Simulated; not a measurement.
# Br on Mo (110), part 2 of 4

This session takes Mo and sets out to prepare the clean (110) slab, then find where and how strongly Br adsorbs.

DFT PBE+D3(BJ), scalar-relativistic, plane waves, PAW.

### 4 Br put at a top (Mo) site

The COD entry's cell or inner coordinates are ideal or old and differ from later refinements, so a difference from it is no clean test against experiment.

File input.yaml:

```yaml
crystal:
  lattice:
    - [5.4216946131, 0.0, 0.0]
    - [-1.8072315377, 5.1116227019, 0.0]
    - [0.0, 0.0, 25.6401926716]
  atoms:
    - { symbol: Mo, position: [0.25, 0.25, 0.3315107694] }
    - { symbol: Mo, position: [0.25, 0.75, 0.3315107694] }
    - { symbol: Mo, position: [0.75, 0.25, 0.3315107694] }
    - { symbol: Mo, position: [0.75, 0.75, 0.3315107694] }
    - { symbol: Mo, position: [0.5, 0.5, 0.4178360785] }
    - { symbol: Mo, position: [0.5, 0.0, 0.4178360785] }
    - { symbol: Mo, position: [0.0, 0.5, 0.4178360785] }
    - { symbol: Mo, position: [0.0, 0.0, 0.4178360785] }
    - { symbol: Mo, position: [0.75, 0.75, 0.5045741536] }
    - { symbol: Mo, position: [0.75, 0.25, 0.5045741536] }
    - { symbol: Mo, position: [0.25, 0.75, 0.5045741536] }
    - { symbol: Mo, position: [0.25, 0.25, 0.5045741536] }
    - { symbol: Mo, position: [0.0, 0.0, 0.588151816] }
    - { symbol: Mo, position: [0.0, 0.5, 0.588151816] }
    - { symbol: Mo, position: [0.5, 0.0, 0.588151816] }
    - { symbol: Mo, position: [0.5, 0.5, 0.588151816] }
    - { symbol: Br, position: [0.0, 0.0, 0.6950152876] }
basis:
  ecutwfc: 420
kpoints:
  mp_grid: { grid: [6, 6, 1] }
hamiltonian:
  xc: pbe
  dispersion: d3bj
scf:
  occupations: { method: gaussian, width: 0.1 }
output:
  forces: true
  eigenvalues: true
relax:
  adjacent_minimum: "off"
  f_tol: 0.03
  max_steps: 70
  constraints: [{ sites: [0, 1, 2, 3, 4, 5, 6, 7] }]
efield:
  axis: 3
  dipole_correction: true
  ramp_width: 0.04
```

The run is started by

```sh
$ dft run input.yaml --threads 2 --pin off --max-ram 5120MiB --backend cpu --events-out ev --progress --plain --runs-dir out
```

The program printed:

```text
Warning: RAYON_NUM_THREADS=2 ignored (pool sized by the plan → 2); use --threads N
Engine: dft, x86_64-unknown-linux-gnu
Pseudopotentials: kind: paw
Pseudopotential: Mo, paw, valence charge 14, recommended cutoff 420 eV (normal), Mo.paw
Pseudopotential: Br, paw, valence charge 7, recommended cutoff 420 eV (normal), Br.paw
Functional definition: PBE
  parameter kappa = 0.804
  parameter beta = 0.06672455060314922
  exchange = pbe_x(kappa = kappa, mu = beta*pi^2/3)
  correlation = pbe_c(beta = beta)
Crystal: 17 atoms, lattice volume = 710.584 Å³
Basis set: ecut = 420 eV, 13853 PW (Γ), exchange–correlation on 80×80×360 points (8 copies of the dense FFT grid, shifted against one another)
Bands: 139, of which v1, the nominal top of the filled ones, is band 116 counted from 1 (115 counted from 0)
Symmetry: 4 space group operations
Space group: Cmm2 (ITA 35), of the structure as read, at distance tolerance 8.9e-5 Å
k-points: 13 of 36
Non-local potential: Mo, projectors of the file, l = 0: 3, l = 1: 2, l = 2: 2, l = 3: 1
Non-local potential: Br, projectors of the file, l = 0: 2, l = 1: 2, l = 2: 2
PAW form: soft (Blöchl's): semilocal exchange-correlation on the pseudo side does not see the compensation charge
PAW one-centre angular grid: Mo, 590 points (default); XC on 64 Gauss nodes
PAW one-centre angular grid: Br, 110 points (default); XC on 64 Gauss nodes
Initial density: superposition of atomic densities (neutral atoms: chi_scale 0, normalization atom), corrected by the library's trained network
Initial wavefunctions: pseudopotential atomic-orbital guess
Functional: x = pbe(κ = 0.804, μ = 0.2195149727645171), c = pbe(β = 0.06672455060314922)
SCF iter   1: F=—  HF=-82080.337678 eV  |F-HF|=—  |Δ(HF+E_count)|=         —  Δρ=5.22e-3  dr2=3.08e0  ethr=1.77e-3  p=-0.125 e·Å  D=-3.17e-2 V/Å  ΔV_dip=0.81 eV  dr2_dipole=1.09e0  V_vac-E_F(+/−)=5.50/4.69 eV  ⟨swp⟩=9.7  Hψ=9494  notcnv=0
efield: sawtooth ramp at fractional position 0.9933 (placed from the atoms, in the widest stretch of the axis that holds none; the zero of the levels goes with the place), width 0.0400; the density the first Hamiltonian is built on has a dipole p = -0.125 e·Å; the dipole correction subtracts the counter field D = -3.17e-2 V/Å, which shifts the + side's vacuum level by +0.81 eV against the − side's; the planar-averaged density in the ramp window peaks in size at 3.3e-5 e/Å³
preconditioner: auto → LDOS  [metal: Δε(μ)=0.005 eV  Ē_g=4.122 eV  σ=0.100 eV  W_gap=0.03  n_scr=126 (ndim 8)  ℏωp=14.1 eV  f_vac=0.549  D(μ)=14.23/eV (n_scr^D=80)  β→1.0]
SCF iter   2: F=—  HF=-82080.287937 eV  |F-HF|=—  |Δ(HF+E_count)|=   4.97e-2  Δρ=2.59e-3  dr2=1.53e-1  ethr=1.33e-3  p=-0.153 e·Å  D=-3.90e-2 V/Å  ΔV_dip=1.00 eV  dr2_dipole=4.05e-3  V_vac-E_F(+/−)=5.63/4.63 eV  ⟨swp⟩=1.8  Hψ=2132  notcnv=0  defer=60
SCF iter   3: F=—  HF=-82080.279258 eV  |F-HF|=—  |Δ(HF+E_count)|=   8.68e-3  Δρ=1.26e-3  dr2=4.25e-2  ethr=6.62e-5  p=-0.148 e·Å  D=-3.77e-2 V/Å  ΔV_dip=0.97 eV  dr2_dipole=3.22e-3  V_vac-E_F(+/−)=5.62/4.65 eV  ⟨swp⟩=3.2  Hψ=3006  notcnv=0  defer=124
SCF iter   4: F=—  HF=-82080.275688 eV  |F-HF|=—  |Δ(HF+E_count)|=   3.57e-3  Δρ=4.02e-4  dr2=4.75e-3  ethr=1.84e-5  p=-0.148 e·Å  D=-3.77e-2 V/Å  ΔV_dip=0.97 eV  dr2_dipole=7.02e-4  V_vac-E_F(+/−)=5.61/4.64 eV  ⟨swp⟩=2.8  Hψ=2410  notcnv=0  defer=124
SCF iter   5: F=—  HF=-82080.275665 eV  |F-HF|=—  |Δ(HF+E_count)|=   2.32e-5  Δρ=1.07e-4  dr2=2.69e-4  ethr=2.06e-6  p=-0.148 e·Å  D=-3.78e-2 V/Å  ΔV_dip=0.97 eV  dr2_dipole=7.17e-5  V_vac-E_F(+/−)=5.61/4.64 eV  ⟨swp⟩=2.1  Hψ=2477  notcnv=0  defer=30
SCF iter   6: F=—  HF=-82080.275679 eV  |F-HF|=—  |Δ(HF+E_count)|=   1.46e-5  Δρ=5.59e-5  dr2=5.48e-5  ethr=1.16e-7  p=-0.148 e·Å  D=-3.78e-2 V/Å  ΔV_dip=0.97 eV  dr2_dipole=1.83e-6  V_vac-E_F(+/−)=5.61/4.64 eV  ⟨swp⟩=3.0  Hψ=2668  notcnv=0  defer=30
SCF iter   7: F=-82080.275677 eV  HF=-82080.275681 eV  |F-HF|=3.84e-6  |Δ(HF+E_count)|=   1.65e-6  Δρ=1.58e-5  dr2=7.88e-6  ethr=9.74e-9  p=-0.148 e·Å  D=-3.78e-2 V/Å  ΔV_dip=0.97 eV  dr2_dipole=2.28e-8  V_vac-E_F(+/−)=5.61/4.64 eV  ⟨swp⟩=14.4  Hψ=8984  notcnv=0
SCF 1 converged in 7 iterations: F = -82080.275677 eV  dr2 = 7.88e-6
relax step   1: F+E_penalty+E_count = -82080.27567706 eV  Δ(F+E_penalty+E_count) = +0.000e0 eV  max|allowed force component| = 1.663e0 eV/Å  Δτ_max = 0.0000 Å  (7 SCF iters, dr2 threshold 2.25e-5 eV, accepted)
[... 13 lines left out ...]
relax step   2: F+E_penalty+E_count = -82080.48015323 eV  Δ(F+E_penalty+E_count) = -2.045e-1 eV  max|allowed force component| = 5.714e-1 eV/Å  Δτ_max = 0.1710 Å  (7 SCF iters, dr2 threshold 1.00e-4 eV, accepted)
[... 10 lines left out ...]
relax step   3: F+E_penalty+E_count = -82080.50640559 eV  Δ(F+E_penalty+E_count) = -2.625e-2 eV  max|allowed force component| = 3.660e-1 eV/Å  Δτ_max = 0.0461 Å  (7 SCF iters, dr2 threshold 2.04e-5 eV, accepted)
[... 9 lines left out ...]
relax step   4: F+E_penalty+E_count = -82080.51708670 eV  Δ(F+E_penalty+E_count) = -1.068e-2 eV  max|allowed force component| = 8.094e-2 eV/Å  Δτ_max = 0.0455 Å  (6 SCF iters, dr2 threshold 1.58e-5 eV, accepted)
[... 10 lines left out ...]
relax step   5: F+E_penalty+E_count = -82080.51842760 eV  Δ(F+E_penalty+E_count) = -1.341e-3 eV  max|allowed force component| = 1.803e-2 eV/Å  Δτ_max = 0.0085 Å  (7 SCF iters, accepted)
SCF converged after 7 iterations
Free energy (F): -82080.518428 eV
Harris-Foulkes:  -82080.518428 eV  (|F-HF|=3.73e-9)
Internal energy: -82080.452530 eV  (E = F + TS)
E sigma→0 (E₀):  -82080.485479 eV
Entropy (-TS):   -0.065897 eV (-3.876 meV/atom)
Fermi energy:    4.770868 eV
Dipole field:    D = -0.014363 V/Å  (p = -0.056401 e·Å, saw-weighted, corrected)
Work function:   Φ+ = 5.0118 eV   Φ− = 4.6435 eV
Levels:          The Fermi level and band energies are counted from a zero that moves with the ramp; work functions are not
--- Per-component energies (eV) ---
  E_band       = -4537.333558
  E_kinetic    = 7181.125267
  E_local      = -321352.946524  (includes V_loc(G=0)·N_el)
  E_nonlocal   = 2363.542661
  E_hartree    = 156674.229860
  E_xc         = -3191.209969
  E_vxc        = -3755.266788  (∫ρ·V_xc dr)
  E_paw        = -53469.346291  (= ΣΔE_a)
  E_vpaw       = -2318.361060  (= ΣTr[D̂ρ^β])
  E_aug_tail   = 0.000708  (compensation charges beyond the density's cutoff)
  E_efield     = 0.000405  (sawtooth field / dipole correction)
  E_vefield    = -3.885249  (∫n·V_field dr)
  E_ewald      = 129723.076204
  E_disp       = -8.924852  (pairwise vdW)
  E_smearing   = -0.065897  (= −TS)
  E_closure    = -0.000000  (closes the sum)
  Σ components = -82080.518428   (vs F -82080.518428, Δ=0.00e0)
--- Forces (eV/Å), atoms counted from 1 ---
  atom   1  Mo    -0.04058745    -0.05739933     0.39380127
  atom   2  Mo     0.02903020    -0.02052745     0.51969741
  atom   3  Mo    -0.02903020     0.02052745     0.51969741
  atom   4  Mo     0.04058745     0.05739933     0.39380127
  atom   5  Mo    -0.00000000     0.00000000    -0.28479165
  atom   6  Mo    -0.00000000     0.00000000    -0.55292435
  atom   7  Mo    -0.00000000    -0.00000000    -0.55292435
  atom   8  Mo    -0.00000000     0.00000000    -0.41370734
  atom   9  Mo    -0.00095820    -0.00135510     0.00824821
  atom  10  Mo    -0.01691239     0.01195887    -0.01695867
  atom  11  Mo     0.01691239    -0.01195887    -0.01695867
  atom  12  Mo     0.00095820     0.00135510     0.00824821
  atom  13  Mo     0.00000000     0.00000000     0.01803385
  atom  14  Mo     0.00000000     0.00000000    -0.00873660
  atom  15  Mo    -0.00000000     0.00000000    -0.00873660
  atom  16  Mo    -0.00000000    -0.00000000    -0.00947929
  atom  17  Br     0.00000000     0.00000000     0.00376482
  max |Σ_I F_I| component: 7.50e-5 eV/Å
--- Band table (eV; the first three rows and the last of 13) ---
  k-point 0: bands = ["-56.5800", "-56.4645", "-56.3581", "-56.3550", "-56.3482", "-56.3194", "-56.3137", "-56.3027", "-56.2610", "-56.2158", "-56.1793", "-56.1587", "-56.1474", "-56.1387", "-56.0368", "-56.0299", "-31.2716", "-31.2562", "-31.2362", "-31.2339", "-31.2308", "-31.1606", "-31.0891", "-30.9718", "-30.9303", "-30.8804", "-30.8784", "-30.8302", "-30.7878", "-30.7858", "-30.7766", "-30.7377", "-30.5774", "-30.4787", "-30.4002", "-30.3473", "-30.3312", "-30.3277", "-30.3107", "-30.2914", "-30.2857", "-30.2823", "-30.2646", "-30.2386", "-30.2366", "-30.2228", "-30.0994", "-30.0550", "-29.9507", "-29.9368", "-29.9303", "-29.9059", "-29.8992", "-29.8774", "-29.8668", "-29.8580", "-29.8006", "-29.7594", "-29.7566", "-29.7136", "-29.7130", "-29.7087", "-29.6457", "-29.6077", "-10.3113", "-2.0866", "-0.9049", "-0.6038", "-0.4841", "-0.4763", "-0.3892", "-0.3689", "-0.3556", "-0.3474", "-0.3252", "-0.1319", "0.2943", "0.4572", "0.5498", "0.6498", "0.6566", "0.6764", "0.7151", "0.8639", "1.1950", "1.3517", "1.3671", "1.4191", "1.4610", "1.5258", "1.5412", "1.7125", "1.8822", "1.9429", "1.9673", "2.2136", "2.4261", "2.7392", "2.9385", "3.1584", "3.2225", "3.2595", "3.3334", "3.6937", "3.7438", "3.8349", "3.9339", "3.9858", "4.1730", "4.9898", "5.1101", "5.3177", "5.3617", "5.5225", "5.6727", "5.7569", "5.8037", "5.8634", "5.8985", "5.9200", "6.0101", "6.1198", "6.2620", "6.2806", "6.2855", "6.3399", "6.3472", "6.4029", "6.4321", "6.4770", "6.4840", "6.4982", "6.4990", "6.6170", "6.6826", "6.8933", "7.0701", "7.1618", "7.3098"]
[... 3 lines left out ...]
--- Relaxed structure (5 steps of the walk, 5 accepted, 0 SCFs on fresh bases) ---
  F+E_penalty+E_count = -82080.51842760 eV   max|allowed force component| = 1.803e-2 eV/Å
  atoms:
    - { symbol: Mo, position: [0.24999999999999997, 0.25, 0.3315107694] }
    - { symbol: Mo, position: [0.25, 0.75, 0.3315107694] }
    - { symbol: Mo, position: [0.75, 0.25, 0.3315107694] }
    - { symbol: Mo, position: [0.7499999999999999, 0.7499999999999999, 0.3315107694] }
    - { symbol: Mo, position: [0.49999999999999994, 0.5, 0.41783607850000004] }
    - { symbol: Mo, position: [0.49999999999999994, 5.048709793414476e-29, 0.41783607850000004] }
    - { symbol: Mo, position: [0.0, 0.49999999999999994, 0.41783607850000004] }
    - { symbol: Mo, position: [0.0, 0.0, 0.41783607850000004] }
    - { symbol: Mo, position: [0.7490078754949994, 0.7490078754949994, 0.5042468563119681] }
    - { symbol: Mo, position: [0.7529497010661982, 0.24705029893380176, 0.5052877484980135] }
    - { symbol: Mo, position: [0.2470502989338017, 0.7529497010661983, 0.5052877484980135] }
    - { symbol: Mo, position: [0.2509921245050006, 0.25099212450500064, 0.5042468563119681] }
    - { symbol: Mo, position: [9.79567280900561e-19, 8.764532723940787e-31, 0.5918831816016773] }
    - { symbol: Mo, position: [0.0, 0.49999999999999994, 0.5879213879585854] }
    - { symbol: Mo, position: [0.49999999999999994, 5.048709793414476e-29, 0.5879213879585854] }
    - { symbol: Mo, position: [0.49999999999999994, 0.5, 0.5866010387545594] }
    - { symbol: Br, position: [-1.677094022031653e-18, -1.5002235975015193e-30, 0.6886269046204926] }
```

It took 6.8 min on 2 threads of AMD EPYC 7R43 (Zen 3), shared host; peak memory 1.9 GiB.

Relaxation path:

```csv
step,energy from step 1 (eV/cell),largest force component (eV/Å)
1,0.0000,1.6631
2,-0.2045,0.5714
3,-0.2307,0.3660
4,-0.2414,0.0809
5,-0.2428,0.0180
```

Step 1 is the start.

This gives work function 5.01 eV (top face), 4.64 eV (bottom face); dipole along +c -0.056 e·Å per cell.

Plane-averaged electrostatic potential energy of an electron across the slab, counted from the Fermi level:

(z (Å), V (eV)): (2.56, 4.64), (3.13, 4.64), (3.42, 4.64), (3.99, 4.64), (4.27, 4.64), (4.84, 4.63), (5.13, 4.62), (5.70, 4.56), (5.98, 4.48), (6.55, 4.00), (6.84, 3.38), (7.41, -0.12), (7.69, -5.26), (8.26, -21.36), (8.55, -23.59), (9.12, -10.94), (9.40, -3.94), (9.97, -7.48), (10.26, -16.17), (10.83, -23.62), (11.11, -17.95), (11.68, -3.24), (11.97, -3.14), (12.54, -17.67), (12.82, -23.51), (13.39, -16.49), (13.67, -7.93), (14.24, -5.28), (14.53, -12.75), (15.10, -23.66), (15.38, -20.26), (15.95, -4.32), (16.24, 0.07), (16.81, 2.32), (17.09, 0.85), (17.66, -1.40), (17.95, -0.47), (18.52, 3.76), (18.80, 4.51), (19.37, 4.93), (19.66, 4.98), (20.23, 5.01), (20.51, 5.01), (21.08, 5.01), (21.37, 5.01), (21.94, 5.01), (22.22, 5.01), (22.79, 5.01), (23.08, 5.01), (23.65, 5.01)

(Part 2 of 4 ends here.)
